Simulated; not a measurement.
# TiO2: interstitial F, part 3 of 3

Aim: put interstitial F into a supercell of TiO2, relax it, and see where its spin, its levels and any extra charge sit.

DFT PBE, scalar-relativistic, plane waves, PAW. Earlier steps stand in the parts before.

## Step 5: Energy-resolved densities of the defect cell

input.yaml

```yaml
crystal:
  lattice:
    - [0.0, -7.533873, 0.0]
    - [-4.225251, -1.883468, -6.328967]
    - [8.081903, -1.883468, -6.328967]
  atoms:
    - { symbol: Ti, position: [0.1859666573, 0.8377264916, 0.4443692519] }
    - { symbol: Ti, position: [0.6811483292, 0.8382205753, 0.4473848271] }
    - { symbol: Ti, position: [0.4245707412, 0.3385797605, 0.9444515139] }
    - { symbol: Ti, position: [0.9309958345, 0.3334147606, 0.9468333292] }
    - { symbol: Ti, position: [0.1759415967, 0.5450783413, 0.7434843021] }
    - { symbol: Ti, position: [0.4499157688, 0.0470266738, 0.2336173466], spin: -0.01 }
    - { symbol: Ti, position: [0.6772374635, 0.545672192, 0.7443478877] }
    - { symbol: Ti, position: [0.938464139, 0.0468896262, 0.2472937062] }
    - { symbol: Ti, position: [0.0688525938, 0.6675822637, 0.0548044439] }
    - { symbol: Ti, position: [0.574474989, 0.6497206547, 0.048001953], spin: -0.01 }
    - { symbol: Ti, position: [0.3224786957, 0.1634544251, 0.5519504215] }
    - { symbol: Ti, position: [0.8227233971, 0.1643340517, 0.5541787212] }
    - { symbol: Ti, position: [0.0749741716, 0.9538297474, 0.754069645] }
    - { symbol: Ti, position: [0.3205539693, 0.4543948577, 0.2556786999] }
    - { symbol: Ti, position: [0.5737095709, 0.9572244988, 0.7539417176] }
    - { symbol: Ti, position: [0.8213536399, 0.4573118503, 0.2562570286] }
    - { symbol: O, position: [0.0910672679, 0.7587676824, 0.8743305233] }
    - { symbol: O, position: [0.3483345317, 0.2541780209, 0.3712117501] }
    - { symbol: O, position: [0.5890072748, 0.7602912018, 0.8758505224] }
    - { symbol: O, position: [0.845773971, 0.2599809604, 0.3751154155] }
    - { symbol: O, position: [0.181207588, 0.0138950354, 0.2873392846], spin: 0.04 }
    - { symbol: O, position: [0.679665631, 0.0149114321, 0.2955180942] }
    - { symbol: O, position: [0.4250890608, 0.5114884735, 0.7852513129] }
    - { symbol: O, position: [0.9249139986, 0.5086853774, 0.7855408593] }
    - { symbol: O, position: [0.0085691657, 0.8646579712, 0.1355422692] }
    - { symbol: O, position: [0.4558022482, 0.8378160231, 0.1522528043], spin: 0.51 }
    - { symbol: O, position: [0.2516707218, 0.3649513574, 0.6299278526] }
    - { symbol: O, position: [0.750492909, 0.3652152985, 0.6322670216] }
    - { symbol: O, position: [0.1578637814, 0.7434924715, 0.6268376726] }
    - { symbol: O, position: [0.3920430715, 0.2519550093, 0.1262795994] }
    - { symbol: O, position: [0.6609259054, 0.7436631657, 0.6283243595] }
    - { symbol: O, position: [0.9124643956, 0.2439640578, 0.1268670697] }
    - { symbol: O, position: [0.0882237387, 0.0921461915, 0.5635274934] }
    - { symbol: O, position: [0.3345964922, 0.589653703, 0.061547171], spin: 0.03 }
    - { symbol: O, position: [0.5887946895, 0.090526531, 0.5646343028] }
    - { symbol: O, position: [0.8325012561, 0.5959847682, 0.0654040838] }
    - { symbol: O, position: [0.2523335375, 0.634879239, 0.3691835504] }
    - { symbol: O, position: [0.7453791163, 0.6377147258, 0.3681929308] }
    - { symbol: O, position: [0.4920099937, 0.1446227482, 0.8604313974] }
    - { symbol: O, position: [1.0006563505, 0.1363341192, 0.8678082837] }
    - { symbol: O, position: [0.1605924758, 0.4113649481, 0.9360229331] }
    - { symbol: O, position: [0.4178843965, 0.9086888612, 0.438755711] }
    - { symbol: O, position: [0.6605509581, 0.4137816543, 0.9404839839] }
    - { symbol: O, position: [0.9191065613, 0.9097945682, 0.4377945754] }
    - { symbol: O, position: [0.0703487279, 0.4964357304, 0.2162383304] }
    - { symbol: O, position: [0.5748176131, 0.4831562113, 0.2129756911], spin: 0.01 }
    - { symbol: O, position: [0.324863908, 0.9903889265, 0.7136883988] }
    - { symbol: O, position: [0.8243202248, 0.993053012, 0.716245391] }
    - { symbol: F, position: [0.6437557398, -0.0167344255, 0.0708036677], spin: 0.31 }
magnetization:
  spin_polarized: true
basis:
  ecutwfc: 420
  fft_grid_basis: typed
kpoints:
  mp_grid: { grid: [2, 2, 1] }
hamiltonian:
  xc: pbe
  pseudopotentials: { kind: paw }
scf:
  occupations: { method: gaussian, width: 0.05 }
  n_extra_bands: 18
output:
  forces: true
  stress: false
  eigenvalues: true
  bader: false
  write_density: false
  volumetric_format: npy
  populations: true
  band_densities:
    - { e_range: [-1.04, -0.43] }
    - { e_range: [0.43, 1.04] }
    - { e_range: [0.41, 0.48] }
  dos:
    e_range: [-30, 8]
    de: 0.02
    method: { smearing: { sigma: 0.03, scheme: gaussian } }
    projected: { site_lists: { F: [F], O: [O], Ti: [Ti] } }
checkpoint:
  read: start.run
  write: ck
  compress: false
  write_wavefunctions: false
  write_every: 100000
```

Launch:

```bash
> dft run input.yaml --threads 4 --pin off --max-ram 10240MiB --backend cpu --events-out ev --progress --plain --runs-dir out
```

The program printed, cut to the lines that bear on the results:

```text
Warning: the band count 214 (scf.n_extra_bands) hosts the net moment |M| = 0.8800 μB (N_el = 391) but caps the reachable moment at 2·n_bands − N_el = 37.0000 μB, below the 245 bands that the automatic rule leaves for it — a moment growing past the seed, or the majority channel's smearing [...]
Warning: checkpoint.read: spin seed differs: saved 61fb11295df2…, current e8b8809908be…; the loaded state replaces the seed-built initial guess (but the starting_ns of a DFT+U solve that opens without the state's occupation matrices), so the run may converge into the producing seed's [...]
Warning: RAYON_NUM_THREADS=4 ignored (pool sized by the plan → 4); use --threads N
[...]
    37      O      6.5462     0.0010
    38      O      6.5218     0.0041
    39      O      6.5328     0.0015
    40      O      6.6948     0.0026
    41      O      6.6999     0.0020
    42      O      6.7108     0.0016
    43      O      6.7130     0.0009
    44      O      6.6517     0.0007
    45      O      6.6514     0.0149
    46      O      6.6504     0.0011
    47      O      6.6509     0.0004
    48      F      7.3683     0.3272
  spilling = 0.003282 (of n_electrons = 391.000000)
--- Band densities, each state counted as filled ---
  window                                       electrons  max residual (eV)  cut levels
  e_range: [-1.04, -0.43]          11.250000 + 11.250000             2.8e-6           0
  e_range: [0.43, 1.04]              0.000000 + 1.000000             2.9e-6           0
  e_range: [0.41, 0.48]              0.000000 + 1.000000             2.9e-6           0
```

Run time: 3.2 min. Hardware: 4 threads of Arm Neoverse N1, shared host; peak memory 3.4 GiB.

A state near the Fermi level.

The state is localised: about 85 % lies on the atoms within 3.2 Å of the site, which are 25 % of all atoms; mostly on one O atom 2.2 Å from the site (45 %) and the F atom at the site (30 %). Its character is O 2p (60 %) and F 2p (30 %). The window holds 1 spin-orbital, empty, all of one spin. The perfect supercell's gap is 2.8 eV at this level.

## Step 6: The defect with charge -1

Changes to input.yaml since step 5:

```diff
@@ -11,3 +11,3 @@
     - { symbol: Ti, position: [0.1759415967, 0.5450783413, 0.7434843021] }
-    - { symbol: Ti, position: [0.4499157688, 0.0470266738, 0.2336173466], spin: -0.01 }
+    - { symbol: Ti, position: [0.4499157688, 0.0470266738, 0.2336173466], spin: 0.2 }
     - { symbol: Ti, position: [0.6772374635, 0.545672192, 0.7443478877] }
@@ -15,3 +15,3 @@
     - { symbol: Ti, position: [0.0688525938, 0.6675822637, 0.0548044439] }
-    - { symbol: Ti, position: [0.574474989, 0.6497206547, 0.048001953], spin: -0.01 }
+    - { symbol: Ti, position: [0.574474989, 0.6497206547, 0.048001953] }
     - { symbol: Ti, position: [0.3224786957, 0.1634544251, 0.5519504215] }
@@ -26,4 +26,4 @@
     - { symbol: O, position: [0.845773971, 0.2599809604, 0.3751154155] }
-    - { symbol: O, position: [0.181207588, 0.0138950354, 0.2873392846], spin: 0.04 }
-    - { symbol: O, position: [0.679665631, 0.0149114321, 0.2955180942] }
+    - { symbol: O, position: [0.181207588, 0.0138950354, 0.2873392846] }
+    - { symbol: O, position: [0.679665631, 0.0149114321, 0.2955180942], spin: 0.2 }
     - { symbol: O, position: [0.4250890608, 0.5114884735, 0.7852513129] }
@@ -39,3 +39,3 @@
     - { symbol: O, position: [0.0882237387, 0.0921461915, 0.5635274934] }
-    - { symbol: O, position: [0.3345964922, 0.589653703, 0.061547171], spin: 0.03 }
+    - { symbol: O, position: [0.3345964922, 0.589653703, 0.061547171] }
     - { symbol: O, position: [0.5887946895, 0.090526531, 0.5646343028] }
@@ -51,3 +51,3 @@
     - { symbol: O, position: [0.0703487279, 0.4964357304, 0.2162383304] }
-    - { symbol: O, position: [0.5748176131, 0.4831562113, 0.2129756911], spin: 0.01 }
+    - { symbol: O, position: [0.5748176131, 0.4831562113, 0.2129756911] }
     - { symbol: O, position: [0.324863908, 0.9903889265, 0.7136883988] }
@@ -57,2 +57,3 @@
   spin_polarized: true
+total_charge: -1
 basis:
@@ -67,3 +68,2 @@
   occupations: { method: gaussian, width: 0.05 }
-  n_extra_bands: 18
 output:
@@ -72,20 +72,5 @@
   eigenvalues: true
-  bader: false
-  write_density: false
+  bader: true
+  write_density: true
   volumetric_format: npy
   populations: true
-  band_densities:
-    - { e_range: [-1.04, -0.43] }
-    - { e_range: [0.43, 1.04] }
-    - { e_range: [0.41, 0.48] }
-  dos:
-    e_range: [-30, 8]
-    de: 0.02
-    method: { smearing: { sigma: 0.03, scheme: gaussian } }
-    projected: { site_lists: { F: [F], O: [O], Ti: [Ti] } }
-checkpoint:
-  read: start.run
-  write: ck
-  compress: false
-  write_wavefunctions: false
-  write_every: 100000
```

Launch:

```bash
> dft run input.yaml --threads 4 --pin off --max-ram 10240MiB --backend cpu --events-out ev --progress --plain --runs-dir out
```

The program printed, cut to the lines that bear on the results:

```text
Warning: RAYON_NUM_THREADS=4 ignored (pool sized by the plan → 4); use --threads N
[...]
[... 5 set-up lines as earlier in the session ...]
[...]
Crystal: 49 atoms, lattice volume = 586.825 Å³
Basis set: ecut = 420 eV, 11453 PW (Γ), exchange–correlation on 108×108×144 points (8 copies of the dense FFT grid, shifted against one another)
[...]
WARN: the starting moments were not kept: the SCF closed with an absolute magnetisation of 2.4e-5 μB, where they sum to 1.22 μB in size (4 sites). That is at most 0.1 of that sum. Measured as dr2_m measures the in/out step, that magnetisation stands 9.1e-11 eV from none, at or under the [...]
    35      O     -1.2080     0.0014     0.0000
    36      O     -1.0372     0.0045     0.0000
    37      O     -1.0448     0.0046     0.0000
    38      O     -1.0147     0.0048     0.0000
    39      O     -1.0295     0.0049     0.0000
    40      O     -1.2076     0.0014     0.0000
    41      O     -1.2035     0.0014     0.0000
    42      O     -1.2242     0.0008     0.0000
    43      O     -1.2203     0.0011     0.0000
    44      O     -1.1501     0.0019     0.0000
    45      O     -1.1444     0.0017     0.0000
    46      O     -1.1472     0.0018     0.0000
    47      O     -1.1456     0.0018     0.0000
    48      F     -0.6978     0.0001     0.0000
  estimated error of the sums over rays = 5.7e-4 e
```

It took 5.8 min on 4 threads of Arm Neoverse N1, shared host; peak memory 3.1 GiB.

## Step 7: What came out

This closing draws on all 3 parts.

```
                                quantity                                    value
gap of the perfect supercell on its mesh                                  2.76 eV
                          neutral defect  moment 1.00 μB, largest force 0.03 eV/Å
                               charge -1  moment 0.00 μB, largest force 3.91 eV/Å
```

The supercell carries 1.0 μB. The unpaired spin is localised: about 90 % lies on the atoms within 3.2 Å of the site, which are 25 % of all atoms; mostly on one O atom 2.2 Å from the site (55 %) and the F atom at the site (30 %). The state is localised: about 85 % lies on the atoms within 3.2 Å of the site, which are 25 % of all atoms; mostly on one O atom 2.2 Å from the site (45 %) and the F atom at the site (30 %). Its character is O 2p (60 %) and F 2p (30 %). The supercell is small: defect states overlap with their copies. A semilocal functional narrows the host's gap and tends to spread defect states.
